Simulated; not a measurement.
**Al2InN3: a N vacancy**

What does a N vacancy do to the electrons of Al2InN3? The defect is relaxed in a supercell and its densities are compared with the perfect crystal's.

Method: DFT PBE, scalar-relativistic, plane waves, PAW.

**1. The starting structure**

The structure is orthorhombic, space group Cmc2_1 (No. 36). The conventional cell has a = 9.760 Å, b = 5.611 Å, c = 5.199 Å, α = 90.00°, β = 90.00°, γ = 90.00°. Al (site symmetry 1) has 4 N at 1.89 to 1.90 Å as nearest neighbours. In (site symmetry m) is surrounded by 4 N at 2.16 to 2.19 Å. N (site symmetry 1) is surrounded by 3 Al at 1.89 to 1.90 Å and 1 In at 2.16 Å. Around N (site symmetry m) lie 2 Al at 1.89 Å and 2 In at 2.17 to 2.19 Å.

As a file:

```
Al In N
1.0
     4.88002    2.80552    5.19946
     4.88002   -2.80552   -5.19946
    -4.88002    8.41655   -5.19946
Al In N
16 8 24
Direct
  0.75122 0.17591 0.58368
  0.50122 0.67591 0.83368
  0.25122 0.17591 0.08368
  0.00122 0.67591 0.33368
  0.15777 0.33247 0.83368
  0.40777 0.83247 0.58368
  0.65777 0.33247 0.33368
  0.90777 0.83247 0.08368
  0.86960 0.58247 0.79550
  0.11960 0.08246 0.54550
  0.36960 0.58247 0.29550
  0.61960 0.08246 0.04550
  0.21304 0.92591 0.79550
  0.46304 0.42591 0.54550
  0.71304 0.92591 0.29550
  0.96304 0.42591 0.04550
  0.83564 0.00681 0.84245
  0.08564 0.50681 0.59245
  0.33564 0.00681 0.34245
  0.58564 0.50681 0.09245
  0.53255 0.25681 0.78936
  0.03255 0.25681 0.28936
  0.78255 0.75681 0.53936
  0.28255 0.75681 0.03936
  0.34838 0.00738 0.98520
  0.84838 0.00738 0.48520
  0.59838 0.50738 0.73520
  0.09838 0.50738 0.23520
  0.97782 0.63682 0.98520
  0.22782 0.13682 0.73520
  0.47782 0.63682 0.48520
  0.72782 0.13682 0.23520
  0.95452 0.38682 0.71190
  0.70452 0.88682 0.96190
  0.45452 0.38682 0.21190
  0.20452 0.88682 0.46190
  0.07508 0.25738 0.96190
  0.32508 0.75738 0.71190
  0.57508 0.25738 0.46190
  0.82508 0.75738 0.21190
  0.70264 0.29662 0.99926
  0.20264 0.29662 0.49926
  0.95264 0.79662 0.74926
  0.45264 0.79662 0.24926
  0.62574 0.04662 0.67236
  0.37574 0.54662 0.92236
  0.12574 0.04662 0.17236
  0.87574 0.54662 0.42236
```

The runs take a perfect supercell of 48 atoms; the defect goes to fractional position (0.348, 0.007, 0.985).

**2. The perfect supercell**

Input file input.yaml:

```yaml
crystal:
  lattice:
    - [4.880019, 2.805515, 5.199462]
    - [4.880019, -2.805515, -5.199462]
    - [-4.880019, 8.416545, -5.199462]
  atoms:
    - { symbol: Al, position: [0.751217, 0.175908, 0.583683] }
    - { symbol: Al, position: [0.501217, 0.675908, 0.833683] }
    - { symbol: Al, position: [0.251217, 0.175908, 0.083683] }
    - { symbol: Al, position: [0.001217, 0.675908, 0.333683] }
    - { symbol: Al, position: [0.157774, 0.332465, 0.833683] }
    - { symbol: Al, position: [0.407774, 0.832465, 0.583683] }
    - { symbol: Al, position: [0.657774, 0.332465, 0.333683] }
    - { symbol: Al, position: [0.907774, 0.832465, 0.083683] }
    - { symbol: Al, position: [0.869596, 0.582465, 0.795504] }
    - { symbol: Al, position: [0.119596, 0.082465, 0.545504] }
    - { symbol: Al, position: [0.369596, 0.582465, 0.295504] }
    - { symbol: Al, position: [0.619596, 0.082465, 0.045504] }
    - { symbol: Al, position: [0.213039, 0.925908, 0.795504] }
    - { symbol: Al, position: [0.463039, 0.425908, 0.545504] }
    - { symbol: Al, position: [0.713039, 0.925908, 0.295504] }
    - { symbol: Al, position: [0.963039, 0.425908, 0.045504] }
    - { symbol: In, position: [0.835638, 0.006808, 0.842446] }
    - { symbol: In, position: [0.085638, 0.506808, 0.592446] }
    - { symbol: In, position: [0.335638, 0.006808, 0.342446] }
    - { symbol: In, position: [0.585638, 0.506808, 0.092446] }
    - { symbol: In, position: [0.532553, 0.256808, 0.789362] }
    - { symbol: In, position: [0.032553, 0.256808, 0.289362] }
    - { symbol: In, position: [0.782553, 0.756808, 0.539362] }
    - { symbol: In, position: [0.282553, 0.756808, 0.039362] }
    - { symbol: "N", position: [0.348381, 0.007382, 0.9852] }
    - { symbol: "N", position: [0.848381, 0.007382, 0.4852] }
    - { symbol: "N", position: [0.598381, 0.507382, 0.7352] }
    - { symbol: "N", position: [0.098381, 0.507382, 0.2352] }
    - { symbol: "N", position: [0.977817, 0.636818, 0.9852] }
    - { symbol: "N", position: [0.227817, 0.136818, 0.7352] }
    - { symbol: "N", position: [0.477817, 0.636818, 0.4852] }
    - { symbol: "N", position: [0.727817, 0.136818, 0.2352] }
    - { symbol: "N", position: [0.954518, 0.386818, 0.711901] }
    - { symbol: "N", position: [0.704518, 0.886818, 0.961901] }
    - { symbol: "N", position: [0.454518, 0.386818, 0.211901] }
    - { symbol: "N", position: [0.204518, 0.886818, 0.461901] }
    - { symbol: "N", position: [0.075082, 0.257382, 0.961901] }
    - { symbol: "N", position: [0.325082, 0.757382, 0.711901] }
    - { symbol: "N", position: [0.575082, 0.257382, 0.461901] }
    - { symbol: "N", position: [0.825082, 0.757382, 0.211901] }
    - { symbol: "N", position: [0.702645, 0.296619, 0.999264] }
    - { symbol: "N", position: [0.202645, 0.296619, 0.499264] }
    - { symbol: "N", position: [0.952645, 0.796619, 0.749264] }
    - { symbol: "N", position: [0.452645, 0.796619, 0.249264] }
    - { symbol: "N", position: [0.625737, 0.046619, 0.672355] }
    - { symbol: "N", position: [0.375737, 0.546619, 0.922355] }
    - { symbol: "N", position: [0.125737, 0.046619, 0.172355] }
    - { symbol: "N", position: [0.875737, 0.546619, 0.422355] }
basis:
  ecutwfc: 420
  fft_grid_basis: typed
kpoints:
  mp_grid: { grid: [2, 2, 2] }
hamiltonian:
  xc: pbe
  pseudopotentials: { kind: paw }
scf:
  occupations: { method: gaussian, width: 0.05 }
output:
  forces: true
  stress: false
  eigenvalues: true
  bader: false
  write_density: true
  volumetric_format: npy
```

The run is started by

```sh
dft run input.yaml --threads 4 --pin off --max-ram 10240MiB --backend cpu --events-out ev --progress --plain --runs-dir out
```

Log, cut to the lines that bear on the results:

```text
Warning: the atoms were moved onto the symmetric positions of the space group found under crystal.symmetry.tolerance 1.0e-5 (fractional; no operation is sought that the atoms, as they stand in a round, miss by more than twice it, and no atom is moved by as much as it), and the run uses [...]
Warning: RAYON_NUM_THREADS=4 ignored (pool sized by the plan → 4); use --threads N
[...]
Pseudopotentials: kind: paw
Pseudopotential: Al, paw, valence charge 3, recommended cutoff 420 eV (normal), Al.paw
Pseudopotential: In, paw, valence charge 13, recommended cutoff 420 eV (normal), In.paw
Pseudopotential: N, paw, valence charge 5, recommended cutoff 420 eV (normal), N.paw
Functional definition: PBE
[...]
Crystal: 48 atoms, lattice volume = 569.485 Å³
[...]
SCF iter   1: F=—  HF=-62640.261084 eV  |F-HF|=—  |Δ(HF+E_count)|=         —  Δρ=1.66e-3  dr2=1.36e-2  ethr=1.77e-3  ⟨swp⟩=6.0  Hψ=4563  notcnv=0  defer=80
[...]
SCF iter   6: F=-62640.264689 eV  HF=-62640.264689 eV  |F-HF|=3.22e-9  |Δ(HF+E_count)|=   1.48e-7  Δρ=2.07e-6  dr2=2.56e-8  ethr=3.68e-11  ⟨swp⟩=9.2  Hψ=4043  notcnv=0
[...]
SCF converged after 6 iterations
Free energy (F): -62640.264689 eV
[...]
E sigma→0 (E₀):  -62640.264689 eV
Fermi energy:    9.367941 eV
[...]
--- Forces (eV/Å), atoms counted from 1 ---
  atom   1  Al    -0.00337848     0.00795583     0.00301425
  atom   2  Al    -0.00337848     0.00795583     0.00301425
  atom   3  Al    -0.00337848     0.00795583     0.00301425
  atom   4  Al    -0.00337848     0.00795583     0.00301425
  atom   5  Al     0.00337848     0.00795583     0.00301425
  atom   6  Al     0.00337848     0.00795583     0.00301425
  atom   7  Al     0.00337848     0.00795583     0.00301425
  atom   8  Al     0.00337848     0.00795583     0.00301425
[...]
--- Band table (eV; the first three rows and the last of 6) ---
[...]
```

Run time: 17 s. Hardware: 4 threads of Arm Neoverse N1, shared host; peak memory 2.5 GiB.

**3. Relaxing the defect cell**


Input file input.yaml:

```yaml
crystal:
  lattice:
    - [4.880019, 2.805515, 5.199462]
    - [4.880019, -2.805515, -5.199462]
    - [-4.880019, 8.416545, -5.199462]
  atoms:
    - { symbol: Al, position: [0.751217, 0.175908, 0.583683] }
    - { symbol: Al, position: [0.501217, 0.675908, 0.833683] }
    - { symbol: Al, position: [0.2529928358, 0.1752590807, 0.0842067295], spin: 0.5 }
    - { symbol: Al, position: [0.001217, 0.675908, 0.333683] }
    - { symbol: Al, position: [0.157774, 0.332465, 0.833683] }
    - { symbol: Al, position: [0.407774, 0.832465, 0.583683] }
    - { symbol: Al, position: [0.657774, 0.332465, 0.333683] }
    - { symbol: Al, position: [0.907774, 0.832465, 0.083683] }
    - { symbol: Al, position: [0.869596, 0.582465, 0.795504] }
    - { symbol: Al, position: [0.119596, 0.082465, 0.545504] }
    - { symbol: Al, position: [0.369596, 0.582465, 0.295504] }
    - { symbol: Al, position: [0.6186720665, 0.0857953603, 0.0467598806], spin: 0.5 }
    - { symbol: Al, position: [0.2107490823, 0.9219425478, 0.7964843835], spin: 0.5 }
    - { symbol: Al, position: [0.463039, 0.425908, 0.545504] }
    - { symbol: Al, position: [0.713039, 0.925908, 0.295504] }
    - { symbol: Al, position: [0.963039, 0.425908, 0.045504] }
    - { symbol: In, position: [0.835638, 0.006808, 0.842446] }
    - { symbol: In, position: [0.085638, 0.506808, 0.592446] }
    - { symbol: In, position: [0.335638, 0.006808, 0.342446] }
    - { symbol: In, position: [0.585638, 0.506808, 0.092446] }
    - { symbol: In, position: [0.532553, 0.256808, 0.789362] }
    - { symbol: In, position: [0.032553, 0.256808, 0.289362] }
    - { symbol: In, position: [0.782553, 0.756808, 0.539362] }
    - { symbol: In, position: [0.2765256669, 0.7568115377, 0.0399052802], spin: 0.5 }
    - { symbol: "N", position: [0.848381, 0.007382, 0.4852] }
    - { symbol: "N", position: [0.598381, 0.507382, 0.7352] }
    - { symbol: "N", position: [0.098381, 0.507382, 0.2352] }
    - { symbol: "N", position: [0.977817, 0.636818, 0.9852] }
    - { symbol: "N", position: [0.2336994384, 0.1319546958, 0.7435767743] }
    - { symbol: "N", position: [0.477817, 0.636818, 0.4852] }
    - { symbol: "N", position: [0.730685685, 0.1406752501, 0.2319481534] }
    - { symbol: "N", position: [0.954518, 0.386818, 0.711901] }
    - { symbol: "N", position: [0.7019540342, 0.8908046731, 0.9563865596] }
    - { symbol: "N", position: [0.4616062929, 0.3907988911, 0.2155163733] }
    - { symbol: "N", position: [0.204518, 0.886818, 0.461901] }
    - { symbol: "N", position: [0.0720717513, 0.2553230058, 0.9570967547] }
    - { symbol: "N", position: [0.3293210048, 0.7525186304, 0.7146396766] }
    - { symbol: "N", position: [0.575082, 0.257382, 0.461901] }
    - { symbol: "N", position: [0.825082, 0.757382, 0.211901] }
    - { symbol: "N", position: [0.7003414892, 0.2934288742, 0.9934296446] }
    - { symbol: "N", position: [0.202645, 0.296619, 0.499264] }
    - { symbol: "N", position: [0.9522748155, 0.803483181, 0.7488861236] }
    - { symbol: "N", position: [0.452645, 0.796619, 0.249264] }
    - { symbol: "N", position: [0.625737, 0.046619, 0.672355] }
    - { symbol: "N", position: [0.375737, 0.546619, 0.922355] }
    - { symbol: "N", position: [0.1272885595, 0.0456019778, 0.1726041789] }
    - { symbol: "N", position: [0.875737, 0.546619, 0.422355] }
magnetization:
  spin_polarized: true
basis:
  ecutwfc: 420
  fft_grid_basis: typed
kpoints:
  mp_grid: { grid: [2, 2, 2] }
hamiltonian:
  xc: pbe
  pseudopotentials: { kind: paw }
scf:
  occupations: { method: gaussian, width: 0.05 }
output:
  forces: true
  stress: false
  eigenvalues: false
  bader: false
  write_density: false
  volumetric_format: npy
  populations: true
relax:
  adjacent_minimum: "off"
  max_steps: 30
  f_tol: 0.05
```

The run is started by

```sh
dft run input.yaml --threads 4 --pin off --max-ram 10240MiB --backend cpu --events-out ev --progress --plain --runs-dir out
```

Log:

```text
settings of this run that can trade accuracy for cost: output.eigenvalues: false. Do not mix this run's numbers with those of runs without the same settings; the input reference describes each key
Warning: RAYON_NUM_THREADS=4 ignored (pool sized by the plan → 4); use --threads N
Engine: dft, aarch64-unknown-linux-gnu
[... 5 set-up lines as earlier in the session ...]
  parameter kappa = 0.804
  parameter beta = 0.06672455060314922
  exchange = pbe_x(kappa = kappa, mu = beta*pi^2/3)
  correlation = pbe_c(beta = beta)
Crystal: 47 atoms, lattice volume = 569.485 Å³
Basis set: ecut = 420 eV, 11113 PW (Γ), exchange–correlation on 108×108×150 points (8 copies of the dense FFT grid, shifted against one another)
Bands: 182, of which v1, the nominal top of the filled ones, is band 134 counted from 1 (133 counted from 0)
Symmetry: 1 space group operations
Space group: P1 (ITA 1), of the structure as read, at distance tolerance 8.3e-5 Å
Magnetic group: BNS 1.1 (UNI 1), of the structure as read, at distance tolerance 8.3e-5 Å
k-points: 8
Non-local potential: Al, projectors of the file, l = 0: 2, l = 1: 2, l = 2: 1
Non-local potential: In, projectors of the file, l = 0: 2, l = 1: 2, l = 2: 2, l = 3: 2
Non-local potential: N, projectors of the file, l = 0: 2, l = 1: 2, l = 2: 1
PAW form: soft (Blöchl's): semilocal exchange-correlation on the pseudo side does not see the compensation charge
PAW one-centre angular grid: Al, 110 points (default); XC on 64 Gauss nodes
PAW one-centre angular grid: In, 590 points (default); XC on 64 Gauss nodes
PAW one-centre angular grid: N, 110 points (default); XC on 64 Gauss nodes
Initial density: superposition of atomic densities (chi_scale 0.1, normalization cell, long waves kept (reshape's long-wave potential 0.23 eV rms))
Starting moments: Σ|m| = 2 μB on 4 of 47 sites
Initial wavefunctions: pseudopotential atomic-orbital guess
Functional: x = pbe(κ = 0.804, μ = 0.2195149727645171), c = pbe(β = 0.06672455060314922)
SCF iter   1: F=—  HF=-62275.063158 eV  |F-HF|=—  |Δ(HF+E_count)|=         —  Δρ=5.63e-2 (↑5.51e-2 ↓5.63e-2)  dr2=8.56e1  dr2_m=1.95e-1  M=0.064 μB ∫|m|=0.329 μB  β_m=0.30  ethr=3.10e-3  ⟨swp⟩=6.0  Hψ=11631  notcnv=0  defer=161
preconditioner: auto → Resta (q_TF=auto, 2.405 Å⁻¹)  ε∞=3.9  [insulator: Δε(μ)=0.081 eV  Ē_g=14.933 eV  σ=0.050 eV  W_gap=0.75  n_scr=124 (ndim 8)  ℏωp=25.4 eV  f_vac=0.000  D(μ)=3.24/eV (n_scr^D=10)  ε∞_Penn≈3.9]
spin=Collinear: Resta preconditioning applied to the charge; magnetization (m = ρ↑ − ρ↓) channel mixes plain (no charge-response kernel on spin).
SCF iter   2: F=—  HF=-62256.861591 eV  |F-HF|=—  |Δ(HF+E_count)|=    1.82e1  Δρ=2.87e-2 (↑2.79e-2 ↓2.87e-2)  dr2=2.04e1  dr2_m=9.48e-2  M=0.148 μB ∫|m|=0.314 μB  β_m=0.30  ethr=3.10e-3  ⟨swp⟩=2.7  Hψ=5734  notcnv=0  defer=680
SCF iter   3: F=—  HF=-62252.008400 eV  |F-HF|=—  |Δ(HF+E_count)|=    4.85e0  Δρ=1.55e-2 (↑1.50e-2 ↓1.55e-2)  dr2=2.85e0  dr2_m=4.71e-2  M=0.157 μB ∫|m|=0.289 μB  β_m=0.30  ethr=3.10e-3  ⟨swp⟩=2.9  Hψ=4566  notcnv=0  defer=680
SCF iter   4: F=—  HF=-62251.564236 eV  |F-HF|=—  |Δ(HF+E_count)|=   4.44e-1  Δρ=3.72e-3 (↑3.72e-3 ↓3.27e-3)  dr2=1.26e-1  dr2_m=2.52e-2  M=0.023 μB ∫|m|=0.189 μB  β_m=0.30  ethr=1.07e-3  ⟨swp⟩=3.1  Hψ=5326  notcnv=0  defer=674
SCF iter   5: F=—  HF=-62251.591713 eV  |F-HF|=—  |Δ(HF+E_count)|=   2.75e-2  Δρ=2.54e-3 (↑2.54e-3 ↓2.19e-3)  dr2=4.77e-2  dr2_m=1.28e-2  M=0.018 μB ∫|m|=0.149 μB  β_m=0.30  ethr=4.71e-5  ⟨swp⟩=1.2  Hψ=2242  notcnv=0  defer=674
SCF iter   6: F=—  HF=-62251.611498 eV  |F-HF|=—  |Δ(HF+E_count)|=   1.98e-2  Δρ=1.28e-3 (↑1.19e-3 ↓1.28e-3)  dr2=4.03e-3  dr2_m=6.51e-3  M=0.026 μB ∫|m|=0.119 μB  β_m=0.30  ethr=1.79e-5  ⟨swp⟩=2.0  Hψ=4487  notcnv=0  defer=674
[... 110 lines left out ...]
    - { symbol: In, position: [0.08599431913460986, 0.5052739432148695, 0.5932516581518169] }
    - { symbol: In, position: [0.33722767237520634, 0.0043135715765482315, 0.3420991558990864] }
    - { symbol: In, position: [0.5831359606279135, 0.5073003338027153, 0.091379362182158] }
    - { symbol: In, position: [0.5317915714852488, 0.2569723603086735, 0.7884701319948371] }
    - { symbol: In, position: [0.032584873978828505, 0.2573352497453679, 0.29155810785440234] }
    - { symbol: In, position: [0.7819754717571499, 0.7556407841597717, 0.5386194966681329] }
    - { symbol: In, position: [0.2878456562556302, 0.7780722174100235, 0.033101010483044604] }
    - { symbol: N, position: [0.8480613514573545, 0.006956470046722785, 0.4845433588920952] }
    - { symbol: N, position: [0.5994467758850952, 0.5083985830709206, 0.7351780124263363] }
    - { symbol: N, position: [0.09828031526954809, 0.5056780897506015, 0.23503118792475325] }
    - { symbol: N, position: [0.9807179920117464, 0.6374793236029577, 0.985734283995134] }
    - { symbol: N, position: [0.22680249805267816, 0.13562327627116583, 0.735925259946261] }
    - { symbol: N, position: [0.4766742122227854, 0.6361641489367418, 0.48487194331932915] }
    - { symbol: N, position: [0.7243384536552729, 0.1351235849499451, 0.23439424349892196] }
    - { symbol: N, position: [0.9546696770733692, 0.38553488878756415, 0.7127093260444111] }
    - { symbol: N, position: [0.7030376265788666, 0.8864109589849641, 0.9625765177584262] }
    - { symbol: N, position: [0.4562143807078267, 0.3871348383974642, 0.21320249752503284] }
    - { symbol: N, position: [0.20427534026672628, 0.8855366322330958, 0.46190531537718726] }
    - { symbol: N, position: [0.07542588781353804, 0.2546331974465518, 0.9616627616990223] }
    - { symbol: N, position: [0.32699013445927316, 0.7588558984920251, 0.7135110860372307] }
    - { symbol: N, position: [0.5753464642720804, 0.25680132753286095, 0.4622367493828616] }
    - { symbol: N, position: [0.825401157992786, 0.7563191228221315, 0.21187723547625073] }
    - { symbol: N, position: [0.7023032503082679, 0.29597537770057764, 0.9982335051702399] }
    - { symbol: N, position: [0.20375893064282874, 0.2959081952615744, 0.5006606072893746] }
    - { symbol: N, position: [0.9536341329111978, 0.7969737982506166, 0.751303167123208] }
    - { symbol: N, position: [0.4506304087910121, 0.7943489542002324, 0.24519153784432857] }
    - { symbol: N, position: [0.6252182772900456, 0.046423063195119685, 0.6720508983120091] }
    - { symbol: N, position: [0.3753200564612408, 0.546933570255805, 0.9222946189572259] }
    - { symbol: N, position: [0.12573446975335917, 0.046152321352703654, 0.1720346973487621] }
    - { symbol: N, position: [0.8766728287584745, 0.5452638261851775, 0.4228309363884394] }
--- Löwdin populations: 47 sites ---
  site symbol       q [e]    m [muB]
     0     Al      1.9327    -0.0000
     1     Al      1.9432    -0.0000
     2     Al      2.0919    -0.0000
     3     Al      1.9324    -0.0000
     4     Al      1.9340    -0.0000
     5     Al      1.9346    -0.0000
     6     Al      1.9295    -0.0000
     7     Al      1.9348     0.0000
     8     Al      1.9337     0.0000
     9     Al      1.9360     0.0000
    10     Al      1.9353    -0.0000
    11     Al      2.1164     0.0000
    12     Al      2.1068     0.0000
    13     Al      1.9337     0.0000
    14     Al      1.9351    -0.0000
    15     Al      1.9345     0.0000
    16     In     12.0697    -0.0000
    17     In     12.0710     0.0000
    18     In     12.0688    -0.0000
    19     In     12.0700    -0.0000
    20     In     12.0732    -0.0000
    21     In     12.0759    -0.0000
    22     In     12.0769    -0.0000
    23     In     12.3873    -0.0000
    24      N      5.9844    -0.0000
    25      N      5.9858    -0.0000
    26      N      5.9883    -0.0000
    27      N      5.9843    -0.0000
    28      N      5.9843    -0.0000
    29      N      5.9843    -0.0000
    30      N      5.9825     0.0000
    31      N      5.9876    -0.0000
    32      N      5.9807     0.0000
    33      N      5.9866    -0.0000
    34      N      5.9864    -0.0000
    35      N      5.9814    -0.0000
    36      N      5.9821     0.0000
    37      N      5.9885     0.0000
    38      N      5.9867    -0.0000
    39      N      5.9414     0.0000
    40      N      5.9365    -0.0000
    41      N      5.9365    -0.0000
    42      N      5.9334     0.0000
    43      N      5.9393    -0.0000
    44      N      5.9343     0.0000
    45      N      5.9367    -0.0000
    46      N      5.9386    -0.0000
  spilling = 0.005139 (of n_electrons = 267.000000)
settings of this run that can trade accuracy for cost: output.eigenvalues: false. Do not mix this run's numbers with those of runs without the same settings; the input reference describes each key
```

It took 4.5 min on 4 threads of Arm Neoverse N1, shared host; peak memory 3 GiB.

```
step  energy from step 1 (eV)  largest force component (eV/Å)
   1                    0.000                           1.315
   2                   -0.359                           0.693
   3                   -0.381                           0.523
   4                   -0.465                           0.156
   5                   -0.470                           0.033
```

(Part 1 of 4 ends here.)
